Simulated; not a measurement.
# AlBH4OSe: single points with varied inputs

How do the results and run time of AlBH4OSe respond when the settings are drawn wide?

Method: the settings change from run to run; program: unnamed code, Gaussian basis.

## Step 1: The geometry

An earlier PBE0-D4 in a triple-zeta def2 set relaxation fixed the geometry.

SMILES `[OH][AlH][BH][SeH]`, 8 atoms, charge 0, spin multiplicity 1.

Atoms are counted from 1 here; the program's logs count them from 0.

Bond lengths: O1–Al2 1.707 Å, O1–H5 0.956 Å, Al2–B3 2.112 Å, Al2–H6 1.591 Å, B3–Se4 1.899 Å, B3–H7 1.195 Å, Se4–H8 1.474 Å. Angles: Al2–O1–H5 123.3°, O1–Al2–B3 111.7°, O1–Al2–H6 117.6°, B3–Al2–H6 130.7°, Al2–B3–Se4 117.3°, Al2–B3–H7 130.1°, Se4–B3–H7 112.6°, B3–Se4–H8 98.0°.

Coordinates:

```
O    -1.5880    0.5791   -0.0331
Al    0.0349    1.0239    0.2537
B     1.3492   -0.6071   -0.0133
Se    0.5815   -2.2705   -0.5114
H    -2.3200    1.1893    0.0412
H     0.3249    2.5339    0.6617
H     2.5376   -0.6651    0.1004
H    -0.8278   -1.8407   -0.5551
```

## Step 2: LC-wPBE/cc-pVDZ

Options: unrestricted orbitals.

The input, in.yaml:

```yaml
crystal:
  periodic: [false, false, false]
  atoms:
    - {symbol: O, position_ang: [-1.588023, 0.579072, -0.033111]}
    - {symbol: Al, position_ang: [0.034866, 1.023851, 0.253747]}
    - {symbol: B, position_ang: [1.349192, -0.607064, -0.013254]}
    - {symbol: Se, position_ang: [0.581460, -2.270454, -0.511415]}
    - {symbol: H, position_ang: [-2.320012, 1.189331, 0.041249]}
    - {symbol: H, position_ang: [0.324895, 2.533916, 0.661663]}
    - {symbol: H, position_ang: [2.537581, -0.665084, 0.100382]}
    - {symbol: H, position_ang: [-0.827759, -1.840670, -0.555060]}
basis:
  gaussian: {orbitals: cc-pVDZ}
magnetization: {spin_polarized: true, initial_magnetization: 0}
hamiltonian: {xc: {name: LC-wPBE}}
output: {forces: true}
```

On the command line:

```console
> dft run in.yaml --threads 2 --pin off --events-out ev --progress --plain --max-ram 4352MiB
```

Log, shortened:

```text
Functional definition: LC-wPBE
  name "LC-wPBE"
  cite "Vydrov & Scuseria, J. Chem. Phys. 125, 234109 (2006) doi:10.1063/1.2409292"
  cite "Heyd & Scuseria, J. Chem. Phys. 120, 7274 (2004) doi:10.1063/1.1668634"
  cite "Ernzerhof & Perdew, J. Chem. Phys. 109, 3313 (1998) doi:10.1063/1.476928"
  cite "Perdew, Burke & Ernzerhof, Phys. Rev. Lett. 77, 3865 (1996) doi:10.1103/PhysRevLett.77.3865"
  parent pbe
[...]
1158 factors; their error is unknown
371 factors; integrals over basis functions are off by at most 2.0e-5 eV
[...]
mean field -74722.34964133 eV, -2745.9957006913 hartree, gradient 4.1e-5 eV, S^2 0.000000; 0 other end points of the search recorded, 0 dependent functions left out
[...]
reference -74722.34964134 eV, -2745.9957006915 hartree; 32, 32 occupied and 61, 61 virtual orbitals, 1158 factors
Total energy: -74722.34964134 eV, -2745.9957006915 hartree
Atom 0 at    -1.588023     0.579072    -0.033111 Å, force    -0.478891    -0.358742    -0.139835 eV/Å
Atom 1 at     0.034866     1.023851     0.253747 Å, force     0.717271     0.150166     0.110855 eV/Å
Atom 2 at     1.349192    -0.607064    -0.013254 Å, force    -0.307257    -0.202739    -0.080445 eV/Å
Atom 3 at     0.581460    -2.270454    -0.511415 Å, force    -0.057576     0.190777     0.041432 eV/Å
Atom 4 at    -2.320012     1.189331     0.041249 Å, force    -0.275069     0.164055     0.011053 eV/Å
Atom 5 at     0.324895     2.533916     0.661663 Å, force     0.020309     0.055051     0.017436 eV/Å
Atom 6 at     2.537581    -0.665084     0.100382 Å, force     0.259220     0.015826     0.030599 eV/Å
Atom 7 at    -0.827759    -1.840670    -0.555060 Å, force     0.121993    -0.014393     0.008906 eV/Å
Dipole moment:    -0.208922     0.222274     0.034024 e Å
```

Run time: 2.7 s. Hardware: 2 threads of AMD EPYC 9B14, shared host.

Largest force 0.741 eV/Å, dipole 1.47 D, ⟨S²⟩ 0.000.

## Step 3: B97M-V/aug-cc-pVTZ

Set apart from the defaults: multiplicity 3, restricted open-shell orbitals, relativity set to none.

in.yaml, as its differences from that of step 2:

```diff
@@ -12,5 +12,5 @@
 basis:
-  gaussian: {orbitals: cc-pVDZ}
-magnetization: {spin_polarized: true, initial_magnetization: 0}
-hamiltonian: {xc: {name: LC-wPBE}}
+  gaussian: {orbitals: aug-cc-pVTZ}
+magnetization: {spin_polarized: false, initial_magnetization: 2}
+hamiltonian: {xc: {name: B97M-V}, pseudopotentials: {relativity: none}}
 output: {forces: true}
```

The command is unchanged.

Log, shortened:

```text
Functional definition: B97M-V
  name "B97M-V"
  cite "Mardirossian & Head-Gordon, J. Chem. Phys. 142, 074111 (2015) doi:10.1063/1.4907719"
  cite "Becke, J. Chem. Phys. 107, 8554 (1997) doi:10.1063/1.475007"
  cite "Vydrov & Van Voorhis, J. Chem. Phys. 133, 244103 (2010) doi:10.1063/1.3521275"
  # Of w^i u^j: cxij and so on, Table III.
[...]
  gx(w, u) = cx00 + cx01*u + cx02*u^2 + (cx10 + cx11*u)*w
  gss(w, u) = css00 + css02*u^2 + css10*w + (css32*w^3 + css42*w^4)*u^2
  gos(w, u) = cos00 + cos01*u + cos03*u^3 + cos10*w + cos32*w^3*u^2
[...]
      + integral(e_c_pw_mod_opposite_spin*gos(b97_w_opposite, b97_u_opposite)) + vv10(b, c)
1497 factors; their error is unknown
[...]
mean field -74722.34301763 eV, -2745.9954572746 hartree, gradient 1.8e-5 eV, S^2 2.000000; 5 other end points of the search recorded, 0 dependent functions left out
[...]
reference -74722.34312198 eV, -2745.9954611096 hartree; 33, 31 occupied and 260, 262 virtual orbitals, 1497 factors
Total energy: -74722.34312198 eV, -2745.9954611096 hartree
Atom 0 at    -1.588023     0.579072    -0.033111 Å, force    -0.034538     0.000034    -0.002788 eV/Å
Atom 1 at     0.034866     1.023851     0.253747 Å, force    -0.526303    -0.062796    -0.073632 eV/Å
Atom 2 at     1.349192    -0.607064    -0.013254 Å, force     1.378785    -0.147755     0.111272 eV/Å
Atom 3 at     0.581460    -2.270454    -0.511415 Å, force    -1.183403     0.010068    -0.124262 eV/Å
Atom 4 at    -2.320012     1.189331     0.041249 Å, force     0.148830    -0.099603    -0.009031 eV/Å
Atom 5 at     0.324895     2.533916     0.661663 Å, force     0.344063    -0.205287    -0.013765 eV/Å
Atom 6 at     2.537581    -0.665084     0.100382 Å, force    -0.117071     0.857691     0.201760 eV/Å
Atom 7 at    -0.827759    -1.840670    -0.555060 Å, force    -0.010363    -0.352353    -0.089553 eV/Å
Dipole moment:    -0.244707     0.198341     0.023905 e Å
```

Run time: 71 s. Hardware: 2 threads of AMD EPYC 9B14, shared host; peak memory 0.98 GiB.

Largest force 1.391 eV/Å, dipole 1.52 D.

## Step 4: B97/cc-pVTZ

Options: high accuracy.

in.yaml, as its differences from that of step 3:

```diff
@@ -12,5 +12,5 @@
 basis:
-  gaussian: {orbitals: aug-cc-pVTZ}
-magnetization: {spin_polarized: false, initial_magnetization: 2}
-hamiltonian: {xc: {name: B97M-V}, pseudopotentials: {relativity: none}}
+  gaussian: {orbitals: cc-pVTZ}
+hamiltonian: {xc: {name: B97}}
+accuracy: high
 output: {forces: true}
```

Launched as before.

Log, shortened:

```text
Functional definition: B97
  name "B97"
  cite "Becke, J. Chem. Phys. 107, 8554 (1997) doi:10.1063/1.475007"
[...]
      + integral(e_c_pw_opposite_spin*poly(b97_u_opposite, cos0, cos1, cos2))
3302 factors; integrals over basis functions are off by at most 4.9e-9 eV
[...]
mean field -74734.00901248 eV, -2746.4241746778 hartree, gradient 1.0e-8 eV, S^2 0.000000; 0 other end points of the search recorded, 0 dependent functions left out
[...]
reference -74734.00901490 eV, -2746.4241747669 hartree; 32, 32 occupied and 161, 161 virtual orbitals, 3302 factors
Total energy: -74734.00901490 eV, -2746.4241747669 hartree
Atom 0 at    -1.588023     0.579072    -0.033111 Å, force    -0.360283    -0.082435    -0.057932 eV/Å
Atom 1 at     0.034866     1.023851     0.253747 Å, force     0.299583     0.174108     0.072101 eV/Å
Atom 2 at     1.349192    -0.607064    -0.013254 Å, force     0.212753     0.140459     0.061034 eV/Å
Atom 3 at     0.581460    -2.270454    -0.511415 Å, force    -0.025869    -0.279150    -0.072619 eV/Å
Atom 4 at    -2.320012     1.189331     0.041249 Å, force    -0.034472     0.010659    -0.001437 eV/Å
Atom 5 at     0.324895     2.533916     0.661663 Å, force     0.015728     0.039034     0.012810 eV/Å
Atom 6 at     2.537581    -0.665084     0.100382 Å, force    -0.048618     0.003803    -0.005518 eV/Å
Atom 7 at    -0.827759    -1.840670    -0.555060 Å, force    -0.058822    -0.006479    -0.008439 eV/Å
Dipole moment:    -0.184513     0.154372     0.019598 e Å
```

Wall time 32 s (2 threads of AMD EPYC 9B14, shared host); peak memory 1.3 GiB.

Largest force 0.374 eV/Å, dipole 1.16 D.

## Step 5: PBEsol/def2-SVP

Options: D3(BJ) dispersion.

in.yaml, as its differences from that of step 4:

```diff
@@ -12,5 +12,4 @@
 basis:
-  gaussian: {orbitals: cc-pVTZ}
-hamiltonian: {xc: {name: B97}}
-accuracy: high
+  gaussian: {orbitals: def2-SVP}
+hamiltonian: {xc: {name: PBEsol}, dispersion: d3bj}
 output: {forces: true}
```

Same command.

Log, shortened:

```text
Functional definition: PBEsol
  name "PBEsol"
  cite "Perdew et al., Phys. Rev. Lett. 100, 136406 (2008) doi:10.1103/PhysRevLett.100.136406"
  cite "Perdew, Burke & Ernzerhof, Phys. Rev. Lett. 77, 3865 (1996) doi:10.1103/PhysRevLett.77.3865"
  parent pbesol
[...]
1068 factors; their error is unknown
[...]
mean field -74639.30224740 eV, -2742.9437652558 hartree, gradient 6.0e-5 eV, S^2 0.000000; 0 other end points of the search recorded, 0 dependent functions left out
[...]
reference -74639.30228452 eV, -2742.9437666201 hartree; 32, 32 occupied and 66, 66 virtual orbitals, 1068 factors
Total energy: -74639.37593753 eV, -2742.9464733180 hartree
Atom 0 at    -1.588023     0.579072    -0.033111 Å, force     0.152714    -0.637621    -0.141993 eV/Å
Atom 1 at     0.034866     1.023851     0.253747 Å, force     0.542866    -0.118417     0.025436 eV/Å
Atom 2 at     1.349192    -0.607064    -0.013254 Å, force    -0.582632     0.092742    -0.036719 eV/Å
Atom 3 at     0.581460    -2.270454    -0.511415 Å, force     0.357669    -0.170185    -0.004192 eV/Å
Atom 4 at    -2.320012     1.189331     0.041249 Å, force    -0.682028     0.488080     0.048636 eV/Å
Atom 5 at     0.324895     2.533916     0.661663 Å, force     0.012720     0.240275     0.062646 eV/Å
Atom 6 at     2.537581    -0.665084     0.100382 Å, force     0.583652    -0.049308     0.049435 eV/Å
Atom 7 at    -0.827759    -1.840670    -0.555060 Å, force    -0.384961     0.154433    -0.003249 eV/Å
Dipole moment:    -0.283330     0.096026    -0.005629 e Å
```

Run time: 1.1 s. Hardware: 2 threads of AMD EPYC 9B14, shared host.

Largest force 0.840 eV/Å, dipole 1.44 D.

## Step 6: PBE0-DH/ANO-RCC-VTZP

in.yaml, as its differences from that of step 5:

```diff
@@ -12,4 +12,4 @@
 basis:
-  gaussian: {orbitals: def2-SVP}
-hamiltonian: {xc: {name: PBEsol}, dispersion: d3bj}
+  gaussian: {orbitals: ANO-RCC-VTZP}
+hamiltonian: {xc: {name: PBE0-DH}}
 output: {forces: true}
```

Launched as before.

Log, shortened:

```text
Functional definition: PBE0-DH
  name "PBE0-DH"
  cite "Brémond & Adamo, J. Chem. Phys. 135, 024106 (2011) doi:10.1063/1.3604569"
  cite "Perdew, Burke & Ernzerhof, Phys. Rev. Lett. 77, 3865 (1996) doi:10.1103/PhysRevLett.77.3865"
[...]
1227 factors; integrals over basis functions are off by at most 1.5e-3 eV
[...]
mean field -75502.11139548 eV, -2774.6514166147 hartree, gradient 2.7e-6 eV, S^2 0.000000; 0 other end points of the search recorded, 0 dependent functions left out
16 core orbitals not correlated: weight in the atoms' cores, before any rotation towards them, 1.000 or more for the frozen orbitals, at most 0.000 for the correlated occupied ones
reference -75502.11142612 eV, -2774.6514177408 hartree; 16, 16 occupied and 161, 161 virtual orbitals, 1227 factors
second order -21.60226650 eV of doubles, -0.00000000 eV of singles
[...]
Total energy: -75504.81170944 eV, -2774.7506513222 hartree
Relativity: scalar
Atom 0 at    -1.588023     0.579072    -0.033111 Å, force    -0.215051     0.221423     0.034152 eV/Å
Atom 1 at     0.034866     1.023851     0.253747 Å, force     0.003164     0.064576     0.012355 eV/Å
Atom 2 at     1.349192    -0.607064    -0.013254 Å, force     0.021136    -0.089926    -0.016991 eV/Å
Atom 3 at     0.581460    -2.270454    -0.511415 Å, force    -0.163984     0.175786     0.026308 eV/Å
Atom 4 at    -2.320012     1.189331     0.041249 Å, force     0.222117    -0.202011    -0.027200 eV/Å
Atom 5 at     0.324895     2.533916     0.661663 Å, force    -0.009980    -0.101262    -0.024920 eV/Å
Atom 6 at     2.537581    -0.665084     0.100382 Å, force    -0.108809    -0.011103    -0.015763 eV/Å
Atom 7 at    -0.827759    -1.840670    -0.555060 Å, force     0.251408    -0.057481     0.012059 eV/Å
Dipole moment:    -0.140374     0.167187     0.027597 e Å
```

Run time: 25 s. Hardware: 2 threads of AMD EPYC 9B14, shared host; peak memory 0.75 GiB.

Largest force 0.311 eV/Å, dipole 1.06 D.

[end of part 1 of 2]
